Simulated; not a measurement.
# Mg: single points about a listed cell

A set of self-consistent runs on Mg under moves of single atoms, swapped elements, distortions that keep the symmetry, to map its energy surface near the listed cell.

Computed with an electronic-structure code (DFT PBE, scalar-relativistic, plane waves, PAW, unless a step's input says otherwise).

1 further run of the same task is left out (set aside as unsound or not needed).

## (1) The structure to begin with

The structure is hexagonal, space group P6_3/mmc (No. 194). The conventional cell has a = 3.209 Å, b = 3.209 Å, c = 5.210 Å, α = 90.00°, β = 90.00°, γ = 120.00°. Mg (site symmetry -6m2) is surrounded by 12 Mg at 3.20 to 3.21 Å.

Structure file:

```xyz
2
Lattice="3.2093 0.0000 0.0000 -1.6046 2.7793 0.0000 0.0000 0.0000 5.2103" Properties=species:S:1:pos:R:3 pbc="T T T"
Mg    0.0000    1.8529    1.3026
Mg    1.6046    0.9264    3.9077
```

The structure comes from the Crystallography Open Database.

## (2) One element swapped, cell strained: Mg → Sr, first probe

Against the listed cell: Sr takes all sites of Mg, and lengths are scaled by 1.230 as a first guess of the size; strain xx, yy, zz, yz, xz, xy = +2.9, +2.9, -0.1, +0.0, +0.0, +0.0 %.

Contents of input.yaml:

```yaml
crystal:
  lattice:
    - [4.0623600913, 0.0, 0.0]
    - [-2.0311800456, 3.5181070384, 0.0]
    - [0.0, 0.0, 6.403112001]
  atoms:
    - { symbol: Sr, position: [0.3333333333, 0.6666666667, 0.25] }
    - { symbol: Sr, position: [0.6666666667, 0.3333333333, 0.75] }
basis:
  ecutwfc: 420
kpoints:
  mp_grid: { grid: [6, 6, 4] }
hamiltonian:
  xc: pbe
scf:
  occupations: { method: gaussian, width: 0.1 }
output:
  forces: true
  stress: true
  eigenvalues: true
```

On the command line:

```
> dft run input.yaml --threads 1 --pin off --max-ram 1331MiB --backend cpu --events-out ev --progress --plain --runs-dir out
```

What it wrote, shortened:

```text
Warning: RAYON_NUM_THREADS=1 ignored (pool sized by the plan → 1); use --threads N
[...]
Pseudopotentials: kind: paw
Pseudopotential: Sr, paw, valence charge 10, recommended cutoff 420 eV (normal), Sr.paw
Functional definition: PBE
[...]
Crystal: 2 atoms, lattice volume = 91.512 Å³
Basis set: ecut = 420 eV, 1797 PW (Γ), exchange–correlation on 60×60×90 points (8 copies of the dense FFT grid, shifted against one another)
Bands: 14, of which v1, the nominal top of the filled ones, is band 10 counted from 1 (9 counted from 0)
Symmetry: 24 space group operations
Space group: P63/mmc (ITA 194), of the structure as read, at distance tolerance 4.5e-5 Å
k-points: 21 of 144
[...]
SCF iter   1: F=—  HF=-7088.260001 eV  |F-HF|=—  |Δ(HF+E_count)|=         —  Δρ=1.94e-3  dr2=7.50e-3  ethr=1.77e-3  ⟨swp⟩=8.1  Hψ=2126  notcnv=0
[...]
SCF iter   6: F=-7088.260029 eV  HF=-7088.260029 eV  |F-HF|=1.64e-9  |Δ(HF+E_count)|=   5.42e-8  Δρ=6.31e-6  dr2=3.48e-8  ethr=5.00e-10  ⟨swp⟩=6.9  Hψ=1592  notcnv=0
[...]
SCF converged after 6 iterations
Free energy (F): -7088.260029 eV
[...]
E sigma→0 (E₀):  -7088.250809 eV
Entropy (-TS):   -0.018439 eV (-9.220 meV/atom)
Fermi energy:    6.456632 eV
[...]
--- Forces (eV/Å), atoms counted from 1 ---
  atom   1  Sr     0.00000000    -0.00000000     0.00000000
  atom   2  Sr    -0.00000000     0.00000000     0.00000000
[...]
--- Stress (GPa, compression-positive) ---
        2.669496      -0.000000       0.000000
       -0.000000       2.669496       0.000000
        0.000000       0.000000       3.554261
  P = ⅓ Tr σ = 2.9644 GPa (29.644 kbar)
--- Band table (eV; the first three rows and the last of 21) ---
  k-point 0: bands = ["-29.7775", "-29.7393", "-12.0183", "-11.6764", "-11.6764", "-11.6170", "-11.6170", "-11.6153", "2.5413", "5.3026", "6.9778", "8.8915", "8.8915", "9.1663"]
[...]
```

Wall time 2.7 s (1 thread of an x86-64 CPU, shared host); peak memory 0.33 GiB.

## (3) Substitution of an element, cell strained: Mg → Sr

input.yaml: that of step 2 with these lines changed.

```diff
@@ -11,3 +11,3 @@
 kpoints:
-  mp_grid: { grid: [6, 6, 4] }
+  mp_grid: { grid: [12, 12, 8] }
 hamiltonian:
```

On the command line:

```
> dft run input.yaml --threads 1 --pin off --max-ram 1331MiB --backend cpu --events-out ev --progress --plain --runs-dir out
```

What it wrote, shortened:

```text
Warning: RAYON_NUM_THREADS=1 ignored (pool sized by the plan → 1); use --threads N
[...]
[... 3 set-up lines as earlier in the session ...]
[...]
Crystal: 2 atoms, lattice volume = 91.512 Å³
Basis set: ecut = 420 eV, 1797 PW (Γ), exchange–correlation on 60×60×90 points (8 copies of the dense FFT grid, shifted against one another)
Bands: 14, of which v1, the nominal top of the filled ones, is band 10 counted from 1 (9 counted from 0)
[... 2 set-up lines as earlier in the session ...]
k-points: 95 of 1152
[...]
SCF iter   1: F=—  HF=-7088.278726 eV  |F-HF|=—  |Δ(HF+E_count)|=         —  Δρ=2.27e-3  dr2=1.08e-2  ethr=1.77e-3  ⟨swp⟩=8.1  Hψ=9632  notcnv=0
[...]
SCF iter   6: F=-7088.278185 eV  HF=-7088.278185 eV  |F-HF|=7.39e-10  |Δ(HF+E_count)|=   1.02e-7  Δρ=6.04e-6  dr2=2.66e-8  ethr=5.00e-10  ⟨swp⟩=7.1  Hψ=7355  notcnv=0
[...]
SCF converged after 6 iterations
Free energy (F): -7088.278185 eV
[...]
E sigma→0 (E₀):  -7088.272452 eV
Entropy (-TS):   -0.011464 eV (-5.732 meV/atom)
Fermi energy:    6.457968 eV
[...]
--- Forces (eV/Å), atoms counted from 1 ---
  atom   1  Sr     0.00000000    -0.00000000     0.00000000
  atom   2  Sr    -0.00000000     0.00000000     0.00000000
[...]
--- Stress (GPa, compression-positive) ---
        2.500825      -0.000000       0.000000
       -0.000000       2.500825       0.000000
        0.000000       0.000000       3.916718
  P = ⅓ Tr σ = 2.9728 GPa (29.728 kbar)
--- Band table (eV; the first three rows and the last of 95) ---
  k-point 0: bands = ["-29.7855", "-29.7473", "-12.0210", "-11.6861", "-11.6861", "-11.6267", "-11.6267", "-11.6182", "2.5412", "5.3001", "6.9794", "8.8860", "8.8860", "9.1669"]
[...]
```

Run time: 9.8 s. Hardware: 1 thread of an x86-64 CPU, shared host; peak memory 0.42 GiB.

## (4) A distortion that keeps the symmetry

What differs from the listed cell: strain xx, yy, zz, yz, xz, xy = +3.4, +3.4, -2.6, +0.0, +0.0, +0.0 %.

Contents of input.yaml:

```yaml
crystal:
  lattice:
    - [3.3194779169, 0.0, 0.0]
    - [-1.6597389584, 2.8747522034, 0.0]
    - [0.0, 0.0, 5.0766329322]
  atoms:
    - { symbol: Mg, position: [0.3333333333, 0.6666666667, 0.25] }
    - { symbol: Mg, position: [0.6666666667, 0.3333333333, 0.75] }
basis:
  ecutwfc: 420
kpoints:
  mp_grid: { grid: [15, 15, 8] }
hamiltonian:
  xc: pbe
scf:
  occupations: { method: gaussian, width: 0.1 }
output:
  forces: true
  stress: true
  eigenvalues: true
  populations: true
```

On the command line:

```
> dft run input.yaml --threads 1 --pin off --max-ram 1331MiB --backend cpu --events-out ev --progress --plain --runs-dir out
```

What it wrote, shortened:

```text
Warning: RAYON_NUM_THREADS=1 ignored (pool sized by the plan → 1); use --threads N
[...]
[... 1 set-up line as earlier in the session ...]
Pseudopotential: Mg, paw, valence charge 10, recommended cutoff 420 eV (normal), Mg.paw
[... 1 set-up line as earlier in the session ...]
[...]
Crystal: 2 atoms, lattice volume = 48.445 Å³
Basis set: ecut = 420 eV, 953 PW (Γ), exchange–correlation on 48×48×72 points (8 copies of the dense FFT grid, shifted against one another)
Bands: 14, of which v1, the nominal top of the filled ones, is band 10 counted from 1 (9 counted from 0)
[... 1 set-up line as earlier in the session ...]
Space group: P63/mmc (ITA 194), of the structure as read, at distance tolerance 3.6e-5 Å
k-points: 135 of 1800
[...]
SCF iter   1: F=—  HF=-3847.583793 eV  |F-HF|=—  |Δ(HF+E_count)|=         —  Δρ=9.41e-4  dr2=5.05e-4  ethr=1.77e-3  ⟨swp⟩=5.0  Hψ=9441  notcnv=0
[...]
SCF iter   6: F=-3847.583392 eV  HF=-3847.583392 eV  |F-HF|=1.81e-10  |Δ(HF+E_count)|=   1.60e-9  Δρ=8.74e-7  dr2=1.36e-10  ethr=5.92e-11  ⟨swp⟩=2.0  Hψ=5895  notcnv=0
[...]
SCF converged after 6 iterations
Free energy (F): -3847.583392 eV
[...]
E sigma→0 (E₀):  -3847.581223 eV
Entropy (-TS):   -0.004340 eV (-2.170 meV/atom)
Fermi energy:    5.198573 eV
[...]
--- Forces (eV/Å), atoms counted from 1 ---
  atom   1  Mg    -0.00000000     0.00000000     0.00000000
  atom   2  Mg     0.00000000     0.00000000    -0.00000000
[...]
--- Stress (GPa, compression-positive) ---
       -2.393856      -0.000000       0.000000
       -0.000000      -2.393856       0.000000
        0.000000       0.000000      -0.151808
  P = ⅓ Tr σ = -1.6465 GPa (-16.465 kbar)
--- Band table (eV; the first three rows and the last of 135) ---
  k-point 0: bands = ["-70.8612", "-70.8582", "-37.6294", "-37.6084", "-37.6084", "-37.6028", "-37.6028", "-37.5985", "-1.4843", "3.9422", "4.5276", "15.1084", "15.1084", "15.2353"]
[...]
--- Löwdin populations: 2 sites ---
  site symbol       q [e]
     0     Mg      9.4638
     1     Mg      9.4638
  spilling = 0.053618 (of n_electrons = 20.000000)
```

Wall time 8.1 s (1 thread of an x86-64 CPU, shared host); peak memory 0.36 GiB.

Per atom:

| atom | Löwdin electrons |
| --- | --- |
| Mg1 | 9.46 |
| Mg2 | 9.46 |

The Löwdin counts miss 1.07 of the 20 electrons, which the atomic orbitals do not span, so they are no charges.

## (5) One atom moved

Against the listed cell: atom 2 (Mg) moved by 0.04 Å.

Contents of input.yaml:

```yaml
crystal:
  lattice:
    - [3.2092715325, 0.0, 0.0]
    - [-1.6046357662, 2.7793106748, 0.0]
    - [0.0, 0.0, 5.21033]
  atoms:
    - { symbol: Mg, position: [0.3333333333, 0.6666666667, 0.25] }
    - { symbol: Mg, position: [0.6722081917, 0.3385396602, 0.7579745429] }
basis:
  ecutwfc: 420
kpoints:
  mp_grid: { grid: [15, 15, 8] }
hamiltonian:
  xc: pbe
scf:
  occupations: { method: gaussian, width: 0.1 }
output:
  forces: true
  stress: true
  eigenvalues: true
  populations: true
```

On the command line:

```
> dft run input.yaml --threads 1 --pin off --max-ram 1331MiB --backend cpu --events-out ev --progress --plain --runs-dir out
```

What it wrote, shortened:

```text
Warning: RAYON_NUM_THREADS=1 ignored (pool sized by the plan → 1); use --threads N
[...]
[... 3 set-up lines as earlier in the session ...]
[...]
Crystal: 2 atoms, lattice volume = 46.474 Å³
Basis set: ecut = 420 eV, 941 PW (Γ), exchange–correlation on 48×48×72 points (8 copies of the dense FFT grid, shifted against one another)
Bands: 14, of which v1, the nominal top of the filled ones, is band 10 counted from 1 (9 counted from 0)
Symmetry: 2 space group operations
Space group: P-1 (ITA 2), of the structure as read, at distance tolerance 3.6e-5 Å
k-points: 901 of 1800
[...]
SCF iter   1: F=—  HF=-3847.603463 eV  |F-HF|=—  |Δ(HF+E_count)|=         —  Δρ=9.08e-4  dr2=4.60e-4  ethr=1.77e-3  ⟨swp⟩=5.0  Hψ=63139  notcnv=0
[...]
SCF iter   6: F=-3847.603081 eV  HF=-3847.603081 eV  |F-HF|=9.27e-8  |Δ(HF+E_count)|=   1.68e-9  Δρ=1.24e-5  dr2=9.03e-8  ethr=5.00e-10  ⟨swp⟩=5.0  Hψ=49302  notcnv=0
[...]
SCF converged after 6 iterations
Free energy (F): -3847.603081 eV
[...]
E sigma→0 (E₀):  -3847.600566 eV
Entropy (-TS):   -0.005031 eV (-2.516 meV/atom)
Fermi energy:    5.556392 eV
[...]
--- Forces (eV/Å), atoms counted from 1 ---
  atom   1  Mg     0.00658219     0.00971574     0.10674866
  atom   2  Mg    -0.00658219    -0.00971574    -0.10674866
[...]
--- Stress (GPa, compression-positive) ---
       -0.169955       0.023394       0.005098
        0.023394      -0.242305       0.007521
        0.005098       0.007521      -0.892344
  P = ⅓ Tr σ = -0.4349 GPa (-4.349 kbar)
--- Band table (eV; the first three rows and the last of 901) ---
  k-point 0: bands = ["-70.4661", "-70.4633", "-37.2360", "-37.2082", "-37.2080", "-37.2050", "-37.2037", "-37.2031", "-1.3284", "3.8961", "4.3097", "16.4069", "16.4094", "16.5029"]
[...]
--- Löwdin populations: 2 sites ---
  site symbol       q [e]
     0     Mg      9.4598
     1     Mg      9.4598
  spilling = 0.054021 (of n_electrons = 20.000000)
```

It took 58 s on 1 thread of an x86-64 CPU, shared host; peak memory 0.7 GiB.

Site by site:

| atom | Löwdin electrons |
| --- | --- |
| Mg1 | 9.46 |
| Mg2 | 9.46 |

The Löwdin counts miss 1.08 of the 20 electrons, which the atomic orbitals do not span, so they are no charges.

## (6) Results

| step | case | energy (meV/atom) | pressure (GPa) | largest force (eV/Å) | gap on the mesh (eV) |
| --- | --- | --- | --- | --- | --- |
| 3 | substitution of an element, cell strained: Mg → Sr | n/a | 3.0 | 0.00 | 0.00 |
| 4 | a distortion that keeps the symmetry | +0.0 | -1.6 | 0.00 | 0.00 |
| 5 | one atom moved | -9.7 | -0.4 | 0.11 | 0.00 |

Energies are counted from step 4, with the smearing taken to zero. Other atoms or functionals have another zero of energy (n/a). A gap of 0.00 means none on the mesh at this level.

What this shows: Among the distorted cells of the listed formula and level the largest force, 0.11 eV/Å, comes in step 5, shared by 2 atoms. The distorted cells of the listed formula and level show no gap on the mesh.
